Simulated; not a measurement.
# H2Br (doublet): correlated methods under varied settings at distance H1–H2 along a hydrogen transfer = 0.918 Å

What do other methods and options give for H2Br (doublet) at this geometry, and how long do they take?

Computed with an electronic-structure code, Gaussian basis. Level: the settings change from run to run.

7 further runs of the same task are left out: 1 for a mislabelled method, 4 that didn't finish, 2 set aside as unsound or not needed.

## (1) The system

The geometry derives from fragments relaxed apart (PBE0/def2-TZVP) and kept rigid, so it is no stationary point. A hydrogen atom is moved between rigid fragments. No spin-orbit coupling is included. The filled d shell of Br may be among the frozen orbitals whatever the setting's name suggests; the logs give the count.

3 atoms, charge 0, spin multiplicity 2.

Atoms are counted from 1 here; the program's logs count them from 0.

No contacts short enough for the rule that draws bonds.

Geometry (Å):

```xyz
3
BrH2
H     0.0000    0.0000   -1.2657
H     0.0000    0.0000   -0.3477
Br    0.0000    0.0000    1.6133
```

## (2) HF/6-31G

The input, in.yaml:

```yaml
crystal:
  periodic: [false, false, false]
  atoms:
    - {symbol: H, position_ang: [0.000000, 0.000000, -1.265667]}
    - {symbol: H, position_ang: [0.000000, 0.000000, -0.347667]}
    - {symbol: Br, position_ang: [0.000000, 0.000000, 1.613333]}
basis:
  gaussian: {orbitals: 6-31G}
magnetization: {spin_polarized: true, initial_magnetization: 1}
hamiltonian: {xc: hf}
accuracy: high
scf: {lower_state_search: off}
output: {forces: true, orbitals: {seedname: orbitals}}
```

Run with:

```sh
$ dft run in.yaml --threads 1 --pin off --events-out ev --progress --plain --max-ram 2393MiB
```

Output:

```text
Functional definition: HF
  name "HF"
  cite "Fock, Z. Phys. 61, 126 (1930) doi:10.1007/BF01340294"
  parent pbe
  exchange = exact_x
  correlation = 0
these checks for a lower state are left out or cut short: stability, starts, cluster_reference, orbital_swaps, neighbouring_geometries, increment
481 factors; integrals over basis functions are off by at most 4.7e-9 eV
mean field evaluation 1: about -70017.7975 eV, gradient 6.9e0 eV
mean field evaluation 2: about -70017.8004 eV, gradient 6.9e0 eV
mean field evaluation 4: about -70018.5567 eV, gradient 1.5e0 eV
mean field evaluation 8: about -70018.5982 eV, gradient 3.5e-4 eV
mean field -70018.59816012 eV, -2573.1360220740 hartree, gradient 1.6e-8 eV, S^2 0.777493; 0 other end points of the search recorded, 0 dependent functions left out
the calculation of the forces begins
reference -70018.59816012 eV, -2573.1360220740 hartree; 19, 18 occupied and 14, 15 virtual orbitals, 481 factors
Total energy: -70018.59816012 eV, -2573.1360220740 hartree
Atom 0 at     0.000000     0.000000    -1.265667 Å, force    -0.000000    -0.000000     3.353589 eV/Å
Atom 1 at     0.000000     0.000000    -0.347667 Å, force     0.000000     0.000000    -4.082228 eV/Å
Atom 2 at     0.000000     0.000000     1.613333 Å, force    -0.000000    -0.000000     0.728639 eV/Å
Dipole moment:     0.000000    -0.000000    -0.142875 e Å
Checks for a lower state left out: stability, starts, cluster_reference, orbital_swaps, neighbouring_geometries, increment
```

Run time: 0.6 s. Hardware: 1 thread of Arm Neoverse V1, shared host.

From the report: ⟨S²⟩ of the determinant 0.777 (pure doublet: 0.75).

## (3) MRCISD+Q(1,8)/def2-mTZVP

The input, in.yaml:

```yaml
crystal:
  periodic: [false, false, false]
  atoms:
    - {symbol: H, position_ang: [0.000000, 0.000000, -1.265667]}
    - {symbol: H, position_ang: [0.000000, 0.000000, -0.347667]}
    - {symbol: Br, position_ang: [0.000000, 0.000000, 1.613333]}
basis:
  gaussian: {orbitals: def2-mTZVP}
magnetization: {spin_polarized: false, initial_magnetization: 1}
correlation: {method: fic_mrcisd_q, electrons: outside_noble_gas, active_space: {window: {electrons: 1, orbitals: 8}}}
```

The command is unchanged.

Output, cut to the lines that bear on the results:

```text
Functional definition: HF
  name "HF"
  cite "Fock, Z. Phys. 61, 126 (1930) doi:10.1007/BF01340294"
  parent pbe
[...]
393 factors; integrals over basis functions are off by at most 8.1e-4 eV
[...]
mean field -70028.14887451 eV, -2573.4870043543 hartree, gradient 8.8e-6 eV, S^2 0.750000; 9 other end points of the search recorded, 0 dependent functions left out
reference -70028.14887451 eV, -2573.4870043543 hartree; 19, 18 occupied and 23, 24 virtual orbitals, 393 factors
state -70028.14887451 eV, -2573.4870043542 hartree
contracted CI cycle   1: correlation 0.00000000 eV, 0.0000000000 hartree, residual 1.67e1 eV
contracted CI cycle   2: correlation -3.95542198 eV, -0.1453590767 hartree, residual 2.61e0 eV
contracted CI cycle   3: correlation -4.10548550 eV, -0.1508738093 hartree, residual 7.07e-1 eV
contracted CI cycle   4: correlation -4.11464856 eV, -0.1512105456 hartree, residual 1.59e-1 eV
contracted CI cycle   5: correlation -4.11516234 eV, -0.1512294266 hartree, residual 4.87e-2 eV
contracted CI cycle   6: correlation -4.11520679 eV, -0.1512310600 hartree, residual 1.43e-2 eV
contracted CI cycle   7: correlation -4.11521112 eV, -0.1512312193 hartree, residual 5.46e-3 eV
contracted CI cycle   8: correlation -4.11521156 eV, -0.1512312355 hartree, residual 1.56e-3 eV
contracted CI cycle   9: correlation -4.11521159 eV, -0.1512312366 hartree, residual 3.78e-4 eV
state -70028.14887451 eV, -2573.4870043542 hartree; corrected -70032.58603206 eV, -2573.6500668864 hartree
WARN: 7 active orbitals are nearly empty or full. The corrections depend on them more than the energy does, and are more stable in an active space without them
Total energy: -70032.58603206 eV, -2573.6500668864 hartree
```

Run time: 3.3 s. Hardware: 1 thread of Arm Neoverse V1, shared host.

From the report: 5 determinants; active occupations 1.00, 0.00, 0.00, 0.00, 0.00, 0.00, 0.00, 0.00. The report marks this result as in doubt.

## (4) BCCD on ROHF/6-31G

The input, in.yaml:

```yaml
crystal:
  periodic: [false, false, false]
  atoms:
    - {symbol: H, position_ang: [0.000000, 0.000000, -1.265667]}
    - {symbol: H, position_ang: [0.000000, 0.000000, -0.347667]}
    - {symbol: Br, position_ang: [0.000000, 0.000000, 1.613333]}
basis:
  gaussian: {orbitals: 6-31G}
magnetization: {spin_polarized: false, initial_magnetization: 1}
correlation: {method: bccd, electrons: outside_noble_gas}
scf: {lower_state_search: off}
output: {forces: true}
```

Same command.

Output, cut to the lines that bear on the results:

```text
Functional definition: HF
  name "HF"
  cite "Fock, Z. Phys. 61, 126 (1930) doi:10.1007/BF01340294"
  parent pbe
[...]
325 factors; integrals over basis functions are off by at most 8.2e-4 eV
[...]
mean field -70018.48835932 eV, -2573.1319869691 hartree, gradient 3.3e-6 eV, S^2 0.750000; 0 other end points of the search recorded, 0 dependent functions left out
14 core orbitals not correlated: weight in the atoms' cores, before any rotation towards them, 1.000 or more for the frozen orbitals, at most 0.000 for the correlated occupied ones
reference -70018.48835932 eV, -2573.1319869691 hartree; 5, 4 occupied and 14, 15 virtual orbitals, 325 factors
second order -1.30212859 eV of doubles, -0.04025258 eV of singles
cycle   1  -1.63470709 eV  change   -2.9e-1 eV  update   4.6e-2
[...]
cycle  12  -1.77506760 eV  change   -7.3e-8 eV  update   1.4e-7
[...]
Total energy: -70020.26342692 eV, -2573.1972195001 hartree
Atom 0 at     0.000000     0.000000    -1.265667 Å, force     0.000000    -0.000000     2.816940 eV/Å
Atom 1 at     0.000000     0.000000    -0.347667 Å, force    -0.000000     0.000000    -3.494772 eV/Å
Atom 2 at     0.000000     0.000000     1.613333 Å, force     0.000000    -0.000000     0.677832 eV/Å
Dipole moment:    -0.000000     0.000000    -0.148117 e Å
Checks for a lower state left out: starts, cluster_reference, orbital_swaps, neighbouring_geometries, increment
```

Wall time 0.87 s (1 thread of Arm Neoverse V1, shared host).

From the report: correlation -1.7751 eV; largest double amplitude 0.08.

## (5) MP2 on ROHF/6-31G

Changes to in.yaml since step 4:

```diff
@@ -9,4 +9,4 @@
 magnetization: {spin_polarized: false, initial_magnetization: 1}
-correlation: {method: bccd, electrons: outside_noble_gas}
+correlation: {method: mp2, electrons: outside_noble_gas}
+accuracy: high
 scf: {lower_state_search: off}
-output: {forces: true}
```

The command is unchanged.

Output, cut to the lines that bear on the results:

```text
Functional definition: HF
  name "HF"
  cite "Fock, Z. Phys. 61, 126 (1930) doi:10.1007/BF01340294"
  parent pbe
[...]
481 factors; integrals over basis functions are off by at most 4.7e-9 eV
[...]
mean field -70018.48840445 eV, -2573.1319886275 hartree, gradient 1.9e-8 eV, S^2 0.750000; 0 other end points of the search recorded, 0 dependent functions left out
14 core orbitals not correlated: weight in the atoms' cores, before any rotation towards them, 1.000 or more for the frozen orbitals, at most 0.000 for the correlated occupied ones
reference -70018.48840445 eV, -2573.1319886275 hartree; 5, 4 occupied and 14, 15 virtual orbitals, 481 factors
second order -1.30222624 eV of doubles, -0.04025201 eV of singles
Total energy: -70019.83088269 eV, -2573.1813237929 hartree
Checks for a lower state left out: stability, starts, cluster_reference, orbital_swaps, neighbouring_geometries, increment
```

It took 0.36 s on 1 thread of Arm Neoverse V1, shared host.

## (6) CCSDT(Q) on UHF/cc-pVDZ

The input, in.yaml:

```yaml
crystal:
  periodic: [false, false, false]
  atoms:
    - {symbol: H, position_ang: [0.000000, 0.000000, -1.265667]}
    - {symbol: H, position_ang: [0.000000, 0.000000, -0.347667]}
    - {symbol: Br, position_ang: [0.000000, 0.000000, 1.613333]}
basis:
  gaussian: {orbitals: cc-pVDZ, point_charges: [{charge: 1.00, position_ang: [2.523, 0.366, 0.843]}]}
magnetization: {spin_polarized: true, initial_magnetization: 1}
hamiltonian: {pseudopotentials: {relativity: none}}
correlation: {method: ccsdt_q, electrons: outside_noble_gas}
```

Launched as before.

Output, cut to the lines that bear on the results:

```text
Functional definition: HF
  name "HF"
  cite "Fock, Z. Phys. 61, 126 (1930) doi:10.1007/BF01340294"
  parent pbe
[...]
646 factors; integrals over basis functions are off by at most 2.2e-7 eV
[...]
mean field -70028.14581107 eV, -2573.4868917748 hartree, gradient 7.5e-6 eV, S^2 0.781736; 9 other end points of the search recorded, 0 dependent functions left out
determinant -70028.14581107 eV, -2573.4868917748 hartree, with singles and doubles -70032.20142803 eV, -2573.6359329491 hartree
determinant -70027.58466236 eV, -2573.4662699402 hartree, with singles and doubles -70031.61042461 eV, -2573.6142139739 hartree
determinant -70026.92172228 eV, -2573.4419073416 hartree, with singles and doubles -70030.97819121 eV, -2573.5909798251 hartree
14 core orbitals not correlated: weight in the atoms' cores, before any rotation towards them, 1.000 or more for the frozen orbitals, at most 0.000 for the correlated occupied ones
reference -70028.14581107 eV, -2573.4868917748 hartree; 5, 4 occupied and 18, 19 virtual orbitals, 646 factors
second order -3.42118974 eV of doubles, -0.00000000 eV of singles
cycle   1  -3.87514569 eV  change   -4.5e-1 eV  update   5.0e-2
[...]
cycle  17  -4.10697363 eV  change    5.0e-7 eV  update   5.4e-7
perturbative correction -0.00469180 eV, -0.0001724204 hartree
Total energy: -70032.25747650 eV, -2573.6379926923 hartree
```

Run time: 5 s. Hardware: 1 thread of Arm Neoverse V1, shared host.

From the report: ⟨S²⟩ of the determinant 0.782 (pure doublet: 0.75); correlation -4.1117 eV; T1 0.013; largest double amplitude 0.07.

## (7) BCCD/aug-cc-pVDZ

The input, in.yaml:

```yaml
crystal:
  periodic: [false, false, false]
  atoms:
    - {symbol: H, position_ang: [0.000000, 0.000000, -1.265667]}
    - {symbol: H, position_ang: [0.000000, 0.000000, -0.347667]}
    - {symbol: Br, position_ang: [0.000000, 0.000000, 1.613333]}
basis:
  gaussian: {orbitals: aug-cc-pVDZ}
magnetization: {spin_polarized: true, initial_magnetization: 1}
hamiltonian: {xc: {name: PBE0}}
correlation: {method: bccd, electrons: outside_noble_gas}
```

Launched as before.

Output, cut to the lines that bear on the results:

```text
Functional definition: PBE0
  name "PBE0"
  cite "Adamo & Barone, J. Chem. Phys. 110, 6158 (1999) doi:10.1063/1.478522"
  cite "Perdew, Burke & Ernzerhof, Phys. Rev. Lett. 77, 3865 (1996) doi:10.1103/PhysRevLett.77.3865"
  parent pbe
[...]
561 factors; integrals over basis functions are off by at most 5.9e-4 eV
[...]
mean field -70067.77573670 eV, -2574.9432646795 hartree, gradient 7.7e-6 eV, S^2 0.758747; 2 other end points of the search recorded, 0 dependent functions left out
14 core orbitals not correlated: weight in the atoms' cores, before any rotation towards them, 1.000 or more for the frozen orbitals, at most 0.000 for the correlated occupied ones
reference -70027.46485164 eV, -2573.4618669772 hartree; 5, 4 occupied and 35, 36 virtual orbitals, 561 factors
second order -3.83210265 eV of doubles, -0.11976193 eV of singles
cycle   1  -4.37051741 eV  change   -4.2e-1 eV  update   4.5e-2
[...]
cycle  10  -4.52769686 eV  change   -1.6e-6 eV  update   9.2e-6
Total energy: -70031.99254850 eV, -2573.6282567680 hartree
```

Run time: 2.8 s. Hardware: 1 thread of Arm Neoverse V1, shared host.

From the report: ⟨S²⟩ of the determinant 0.759 (pure doublet: 0.75); correlation -4.5277 eV; largest double amplitude 0.06.

## (8) BCCD on UHF/cc-pVDZ

Changes to in.yaml since step 7:

```diff
@@ -7,5 +7,4 @@
 basis:
-  gaussian: {orbitals: aug-cc-pVDZ}
+  gaussian: {orbitals: cc-pVDZ}
 magnetization: {spin_polarized: true, initial_magnetization: 1}
-hamiltonian: {xc: {name: PBE0}}
-correlation: {method: bccd, electrons: outside_noble_gas}
+correlation: {method: bccd, electrons: outside_noble_gas, diis_vectors: 2}
```

The command is unchanged.

Output, cut to the lines that bear on the results:

```text
Functional definition: HF
  name "HF"
  cite "Fock, Z. Phys. 61, 126 (1930) doi:10.1007/BF01340294"
  parent pbe
[...]
401 factors; integrals over basis functions are off by at most 1.8e-3 eV
[...]
mean field -70027.65713102 eV, -2573.4689331141 hartree, gradient 5.3e-6 eV, S^2 0.780145; 9 other end points of the search recorded, 0 dependent functions left out
determinant -70027.65713102 eV, -2573.4689331141 hartree, with singles and doubles -70031.72622139 eV, -2573.6184694270 hartree
determinant -70027.22860664 eV, -2573.4531851335 hartree, with singles and doubles -70031.26670506 eV, -2573.6015825136 hartree
determinant -70027.65713102 eV, -2573.4689331141 hartree, with singles and doubles -70031.72621220 eV, -2573.6184690894 hartree
determinant -70027.22860664 eV, -2573.4531851335 hartree, with singles and doubles -70031.26669979 eV, -2573.6015823197 hartree
14 core orbitals not correlated: weight in the atoms' cores, before any rotation towards them, 1.000 or more for the frozen orbitals, at most 0.000 for the correlated occupied ones
reference -70027.65713102 eV, -2573.4689331141 hartree; 5, 4 occupied and 18, 19 virtual orbitals, 401 factors
second order -3.42766768 eV of doubles, -0.00000000 eV of singles
cycle   1  -4.06746350 eV  change    1.6e-3 eV  update   2.4e-3
[...]
cycle   7  -4.06678728 eV  change   -2.4e-6 eV  update   1.1e-5
Total energy: -70031.72391830 eV, -2573.6183847902 hartree
```

Wall time 1.8 s (1 thread of Arm Neoverse V1, shared host).

From the report: ⟨S²⟩ of the determinant 0.780 (pure doublet: 0.75); correlation -4.0668 eV; largest double amplitude 0.07.

## (9) CCSD(T) on UHF/def2-TZVP

Changes to in.yaml since step 8:

```diff
@@ -7,4 +7,6 @@
 basis:
-  gaussian: {orbitals: cc-pVDZ}
+  gaussian: {orbitals: def2-TZVP}
 magnetization: {spin_polarized: true, initial_magnetization: 1}
-correlation: {method: bccd, electrons: outside_noble_gas, diis_vectors: 2}
+correlation: {method: ccsd_t, electrons: valence}
+scf: {omitted_lower_state_checks: [cluster_reference]}
+output: {forces: true}
```

The command is unchanged.

Output, cut to the lines that bear on the results:

```text
Functional definition: HF
  name "HF"
  cite "Fock, Z. Phys. 61, 126 (1930) doi:10.1007/BF01340294"
  parent pbe
[...]
424 factors; integrals over basis functions are off by at most 2.0e-3 eV
[...]
mean field -70028.51796477 eV, -2573.5005681709 hartree, gradient 3.0e-6 eV, S^2 0.783604; 7 other end points of the search recorded, 0 dependent functions left out
9 core orbitals not correlated: weight in the atoms' cores, before any rotation towards them, 1.000 or more for the frozen orbitals, at most 0.000 for the correlated occupied ones
reference -70028.51796477 eV, -2573.5005681709 hartree; 10, 9 occupied and 41, 42 virtual orbitals, 424 factors
second order -7.66477263 eV of doubles, -0.00000000 eV of singles
cycle   1  -7.93333872 eV  change   -2.7e-1 eV  update   5.6e-2
[...]
cycle  13  -8.20834765 eV  change    8.1e-7 eV  update   2.0e-7
perturbative correction -0.21654174 eV, -0.0079577621 hartree
[...]
Total energy: -70036.94285415 eV, -2573.8101771451 hartree
Atom 0 at     0.000000     0.000000    -1.265667 Å, force     0.000000    -0.000000     2.859637 eV/Å
Atom 1 at     0.000000     0.000000    -0.347667 Å, force    -0.000000     0.000000    -3.067071 eV/Å
Atom 2 at     0.000000     0.000000     1.613333 Å, force     0.000000    -0.000000     0.207434 eV/Å
Dipole moment:     0.000000     0.000000    -0.139078 e Å
Checks for a lower state left out: cluster_reference
```

Wall time 15 s (1 thread of Arm Neoverse V1, shared host).

From the report: ⟨S²⟩ of the determinant 0.784 (pure doublet: 0.75); correlation -8.4249 eV; T1 0.010; largest double amplitude 0.05.

## (10) All runs side by side

 † marks a result that the program doubts.

```
                                          level         correlated  functions  energy (eV)    time
                                       HF/6-31G                            33  -70018.5982   0.6 s
                     MRCISD+Q(1,8)/def2-mTZVP †  outside noble gas         42  -70032.5860   3.3 s
                             BCCD on ROHF/6-31G  outside noble gas         33  -70020.2634  0.87 s
                              MP2 on ROHF/6-31G  outside noble gas         33  -70019.8309  0.36 s
CCSDT(Q) on UHF/cc-pVDZ (beside a point charge)  outside noble gas         37  -70032.2575     5 s
            BCCD/aug-cc-pVDZ (on PBE0 orbitals)  outside noble gas         54  -70031.9925   2.8 s
                            BCCD on UHF/cc-pVDZ  outside noble gas         37  -70031.7239   1.8 s
                       CCSD(T) on UHF/def2-TZVP            valence         60  -70036.9429    15 s
```

## (11) Results

```
quantity                           value
    runs                               8
quickest       MP2 on ROHF/6-31G, 0.36 s
 slowest  CCSD(T) on UHF/def2-TZVP, 15 s
```

What this shows: Total energies in different bases, with other cores or another treatment of relativity can't be set against each other. CCSD(T) on UHF/def2-TZVP took 40 times as long as MP2 on ROHF/6-31G; the jobs differ in more than the method.
